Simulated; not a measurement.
# BeBH (triplet): one geometry, many settings at distance B1–Be2 = 6.251 Å

Aim: run BeBH (triplet) at one geometry under a spread of methods and options, and see what each costs and gives.

Method: the settings change from run to run; program: unnamed code, Gaussian basis.

23 further runs of the same task are left out: 10 for a known fault of the program, 11 that didn't finish, 2 set aside as unsound or not needed.

## (1) What is computed

The geometry derives from a PBE0/def2-TZVP stationary point (not a proven minimum). One bond is set to the value named and the two fragments are kept rigid.

3 atoms, charge 0, spin multiplicity 3.

Atoms are counted from 1 here; the program's logs count them from 0.

Bond lengths: B1–H3 1.189 Å.

Geometry (Å):

```xyz
3
charge 0, multiplicity 3
B     0.0000    0.0000    1.6872
Be    0.0000    0.0000   -4.5638
H     0.0000    0.0000    2.8766
```

## (2) CCSD/cc-pVDZ

File in.yaml:

```yaml
crystal:
  periodic: [false, false, false]
  atoms:
    - {symbol: B, position_ang: [0.000000, 0.000000, 1.687202]}
    - {symbol: Be, position_ang: [0.000000, 0.000000, -4.563798]}
    - {symbol: H, position_ang: [0.000000, 0.000000, 2.876597]}
basis:
  gaussian: {orbitals: cc-pVDZ}
magnetization: {spin_polarized: true, initial_magnetization: 2}
hamiltonian: {xc: {name: PBE}, pseudopotentials: {relativity: scalar}}
correlation: {method: ccsd, electrons: valence}
scf: {lower_state_search: full}
output: {forces: true}
```

On the command line:

```sh
$ dft run in.yaml --threads 1 --pin off --events-out ev --progress --plain --max-ram 2393MiB
```

The log of the run, shortened:

```text
Functional definition: PBE
  name "PBE"
  cite "Perdew, Burke & Ernzerhof, Phys. Rev. Lett. 77, 3865 (1996) doi:10.1103/PhysRevLett.77.3865"
  parent pbe
[...]
307 factors; integrals over basis functions are off by at most 7.2e-4 eV
[...]
mean field -1083.94799238 eV, -39.8343539936 hartree, gradient 1.4e-6 eV, S^2 2.000856; 6 other end points of the search recorded, 0 dependent functions left out
1 core orbitals not correlated: weight in the atoms' cores, before any rotation towards them, 1.000 or more for the frozen orbitals, at most 0.000 for the correlated occupied ones
reference -1079.97421451 eV, -39.6883203503 hartree; 5, 3 occupied and 27, 29 virtual orbitals, 307 factors
second order -1.86982460 eV of doubles, -0.06861099 eV of singles
cycle   1  -2.45895611 eV  change   -5.2e-1 eV  update   8.2e-2
[...]
cycle  13  -2.81231122 eV  change    1.0e-7 eV  update   3.8e-7
[...]
Total energy: -1082.78652573 eV, -39.7916708815 hartree
Relativity: scalar
Atom 0 at     0.000000     0.000000     1.687202 Å, force     0.000000    -0.000000    -0.510210 eV/Å
Atom 1 at     0.000000     0.000000    -4.563798 Å, force     0.000000    -0.000000     0.001038 eV/Å
Atom 2 at     0.000000     0.000000     2.876597 Å, force     0.000000     0.000000     0.509172 eV/Å
Dipole moment:    -0.000000    -0.000000     0.051037 e Å
```

Wall time 6 s (1 thread of Arm Neoverse V1, shared host).

From the report: ⟨S²⟩ of the determinant 2.001 (pure triplet: 2.00); correlation -2.8123 eV; T1 0.010; largest double amplitude 0.15. The orbitals are Kohn-Sham ones, so correlation energy and T1 don't compare with those on Hartree-Fock orbitals.

## (3) CCSDT(Q) on UHF/def2-mTZVP

File in.yaml:

```yaml
crystal:
  periodic: [false, false, false]
  atoms:
    - {symbol: B, position_ang: [0.000000, 0.000000, 1.687202]}
    - {symbol: Be, position_ang: [0.000000, 0.000000, -4.563798]}
    - {symbol: H, position_ang: [0.000000, 0.000000, 2.876597]}
basis:
  gaussian: {orbitals: def2-mTZVP}
magnetization: {spin_polarized: true, initial_magnetization: 2}
correlation: {method: ccsdt_q, electrons: outside_noble_gas}
scf: {lower_state_search: light}
output: {forces: true}
```

The command is unchanged.

The log of the run, shortened:

```text
Functional definition: HF
  name "HF"
  cite "Fock, Z. Phys. 61, 126 (1930) doi:10.1007/BF01340294"
  parent pbe
[...]
582 factors; integrals over basis functions are off by at most 2.4e-7 eV
[...]
mean field -1079.93553570 eV, -39.6868989305 hartree, gradient 5.2e-9 eV, S^2 2.111074; 25 other end points of the search recorded, 0 dependent functions left out
determinant -1079.93553570 eV, -39.6868989305 hartree, with singles and doubles -1082.40540047 eV, -39.7776647864 hartree
determinant -1079.93549433 eV, -39.6868974101 hartree, with singles and doubles -1082.40531906 eV, -39.7776617948 hartree
determinant -1079.93545586 eV, -39.6868959964 hartree, with singles and doubles -1082.40535296 eV, -39.7776630406 hartree
determinant -1078.60748770 eV, -39.6380940665 hartree, with singles and doubles -1080.76064903 eV, -39.7172212859 hartree
[...]
determinant -1079.93545586 eV, -39.6868959964 hartree, with singles and doubles -1082.40954594 eV, -39.7778171296 hartree
2 core orbitals not correlated: weight in the atoms' cores, before any rotation towards them, 1.000 or more for the frozen orbitals, at most 0.000 for the correlated occupied ones
reference -1079.93549433 eV, -39.6868974101 hartree; 4, 2 occupied and 27, 29 virtual orbitals, 582 factors
second order -1.48780132 eV of doubles, -0.00000000 eV of singles
cycle   1  -1.96739919 eV  change   -4.8e-1 eV  update   9.1e-2
[...]
cycle  15  -2.50319351 eV  change   -4.0e-7 eV  update   4.3e-7
perturbative correction -0.00010790 eV, -0.0000039652 hartree
[...]
Total energy: -1082.43879573 eV, -39.7788920399 hartree
Atom 0 at     0.000000     0.000000     1.687202 Å, force    -0.000000    -0.000000    -0.035877 eV/Å
Atom 1 at     0.000000     0.000000    -4.563798 Å, force    -0.000000     0.000000     0.000988 eV/Å
Atom 2 at     0.000000     0.000000     2.876597 Å, force     0.000000    -0.000000     0.034889 eV/Å
Dipole moment:    -0.000000     0.000000     0.059372 e Å
```

Run time: 25 s. Hardware: 1 thread of Arm Neoverse V1, shared host; peak memory 0.39 GiB.

From the report: ⟨S²⟩ of the determinant 2.111 (pure triplet: 2.00); correlation -2.5033 eV; T1 0.059; largest double amplitude 0.16.

## (4) CCSDT(Q)/B on ROHF/cc-pVDZ

File in.yaml:

```yaml
crystal:
  periodic: [false, false, false]
  atoms:
    - {symbol: B, position_ang: [0.000000, 0.000000, 1.687202]}
    - {symbol: Be, position_ang: [0.000000, 0.000000, -4.563798]}
    - {symbol: H, position_ang: [0.000000, 0.000000, 2.876597]}
basis:
  gaussian: {orbitals: cc-pVDZ, point_charges: [{charge: 1.00, position_ang: [4.840, 0.727, 0.631]}]}
magnetization: {spin_polarized: false, initial_magnetization: 2}
correlation: {method: ccsdt_q_b, electrons: outside_noble_gas}
output: {forces: true}
```

The command is unchanged.

The log of the run:

```text
Functional definition: HF
  name "HF"
  cite "Fock, Z. Phys. 61, 126 (1930) doi:10.1007/BF01340294"
  parent pbe
  exchange = exact_x
  correlation = 0
543 factors; integrals over basis functions are off by at most 1.3e-7 eV
mean field evaluation 1: about -1078.7737 eV, gradient 7.5e0 eV
mean field evaluation 2: about -1078.7740 eV, gradient 7.5e0 eV
mean field evaluation 4: about -1079.8593 eV, gradient 1.7e0 eV
mean field evaluation 8: about -1079.9251 eV, gradient 2.2e-1 eV
mean field evaluation 16: about -1079.6951 eV, gradient 3.2e0 eV
mean field evaluation 32: about -1079.9159 eV, gradient 4.4e-1 eV
mean field evaluation 64: about -1079.8127 eV, gradient 1.7e-1 eV
mean field evaluation 96: about -1078.5792 eV, gradient 7.8e-1 eV
mean field evaluation 128: about -1078.5882 eV, gradient 9.1e-5 eV
mean field evaluation 160: about -1078.5378 eV, gradient 2.8e0 eV
mean field evaluation 192: about -1078.5983 eV, gradient 6.2e-2 eV
mean field -1079.92572562 eV, -39.6865384164 hartree, gradient 1.3e-6 eV, S^2 2.000000; 9 other end points of the search recorded, 0 dependent functions left out
mean field evaluation 224: about -1078.9281 eV, gradient 7.0e0 eV
mean field evaluation 256: about -1079.8449 eV, gradient 1.4e0 eV
mean field evaluation 288: about -1079.9636 eV, gradient 6.6e-2 eV
mean field evaluation 320: about -1079.8597 eV, gradient 6.5e-2 eV
determinant -1079.92572562 eV, -39.6865384164 hartree, with singles and doubles -1082.64768769 eV, -39.7865686778 hartree
determinant -1079.81334385 eV, -39.6824084626 hartree, with singles and doubles -1082.53808219 eV, -39.7825407497 hartree
determinant -1078.65646134 eV, -39.6398938146 hartree, with singles and doubles -1081.12632688 eV, -39.7306596991 hartree
determinant -1078.60387897 eV, -39.6379614482 hartree, with singles and doubles -1081.07215908 eV, -39.7286690691 hartree
determinant -1078.58821890 eV, -39.6373859511 hartree, with singles and doubles -1081.06015229 eV, -39.7282278279 hartree
determinant -1079.92572562 eV, -39.6865384164 hartree, with singles and doubles -1082.65030733 eV, -39.7866649477 hartree
determinant -1079.81334385 eV, -39.6824084626 hartree, with singles and doubles -1082.54072636 eV, -39.7826379213 hartree
2 core orbitals not correlated: weight in the atoms' cores, before any rotation towards them, 1.000 or more for the frozen orbitals, at most 0.000 for the correlated occupied ones
reference -1079.92572562 eV, -39.6865384164 hartree; 4, 2 occupied and 27, 29 virtual orbitals, 543 factors
second order -1.79350927 eV of doubles, -0.02154639 eV of singles
cycle   1  -2.34078327 eV  change   -5.3e-1 eV  update   8.5e-2
cycle   2  -2.72829287 eV  change   -3.9e-1 eV  update   4.5e-2
cycle   3  -2.74989357 eV  change   -2.2e-2 eV  update   1.1e-2
cycle   4  -2.75720068 eV  change   -7.3e-3 eV  update   3.6e-3
cycle   5  -2.75357180 eV  change    3.6e-3 eV  update   1.4e-3
cycle   6  -2.75617593 eV  change   -2.6e-3 eV  update   4.5e-4
cycle   7  -2.75675643 eV  change   -5.8e-4 eV  update   1.3e-4
cycle   8  -2.75661265 eV  change    1.4e-4 eV  update   5.7e-5
cycle   9  -2.75657688 eV  change    3.6e-5 eV  update   2.3e-5
cycle  10  -2.75660736 eV  change   -3.0e-5 eV  update   9.8e-6
cycle  11  -2.75659996 eV  change    7.4e-6 eV  update   3.8e-6
cycle  12  -2.75660069 eV  change   -7.3e-7 eV  update   2.4e-6
cycle  13  -2.75660027 eV  change    4.2e-7 eV  update   1.1e-6
cycle  14  -2.75660002 eV  change    2.5e-7 eV  update   7.7e-7
cycle  15  -2.75660022 eV  change   -2.0e-7 eV  update   6.5e-7
cycle  16  -2.75660042 eV  change   -1.9e-7 eV  update   5.0e-7
cycle  17  -2.75660018 eV  change    2.3e-7 eV  update   3.0e-7
cycle  18  -2.75660009 eV  change    9.7e-8 eV  update   1.9e-7
cycle  19  -2.75660011 eV  change   -2.6e-8 eV  update   1.5e-7
cycle  20  -2.75660011 eV  change    3.2e-9 eV  update   1.3e-7
cycle  21  -2.75660015 eV  change   -4.4e-8 eV  update   1.3e-7
cycle  22  -2.75660015 eV  change    4.9e-9 eV  update   1.0e-7
cycle  23  -2.75660021 eV  change   -6.2e-8 eV  update   1.6e-7
cycle  24  -2.75660020 eV  change    7.3e-9 eV  update   1.0e-7
cycle  25  -2.75660020 eV  change   -1.4e-9 eV  update   1.1e-7
cycle  26  -2.75660020 eV  change    1.3e-9 eV  update   3.6e-8
perturbative correction -0.00024449 eV, -0.0000089848 hartree
the calculation of the forces begins
Total energy: -1082.68257031 eV, -39.7878505902 hartree
Atom 0 at     0.000000     0.000000     1.687202 Å, force     0.048610     0.007301    -0.579665 eV/Å
Atom 1 at     0.000000     0.000000    -4.563798 Å, force     0.005489     0.000824     0.006936 eV/Å
Atom 2 at     0.000000     0.000000     2.876597 Å, force     0.001802     0.000271     0.567176 eV/Å
Dipole moment:    -0.126545    -0.019008    -0.002345 e Å
```

Run time: 31 s. Hardware: 1 thread of Arm Neoverse V1, shared host; peak memory 0.39 GiB.

From the report: correlation -2.7568 eV; T1 0.021; largest double amplitude 0.15.

## (5) The runs in one table

| level | correlated | functions | energy (eV) | time |
| --- | --- | --- | --- | --- |
| CCSD/cc-pVDZ (on PBE orbitals, relativity set) | valence | 33 | -1082.7865 | 6 s |
| CCSDT(Q) on UHF/def2-mTZVP | outside noble gas | 33 | -1082.4388 | 25 s |
| CCSDT(Q)/B on ROHF/cc-pVDZ (beside a point charge) | outside noble gas | 33 | -1082.6826 | 31 s |

## (6) What came out

| quantity | value |
| --- | --- |
| runs | 3 |
| quickest | CCSD/cc-pVDZ (on PBE orbitals, relativity set), 6 s |
| slowest | CCSDT(Q)/B on ROHF/cc-pVDZ (beside a point charge), 31 s |

**Reading.** Total energies in different bases, with other cores or another treatment of relativity can't be set against each other. CCSDT(Q)/B on ROHF/cc-pVDZ (beside a point charge) took 5 times as long as CCSD/cc-pVDZ (on PBE orbitals, relativity set); the jobs differ in more than the method.
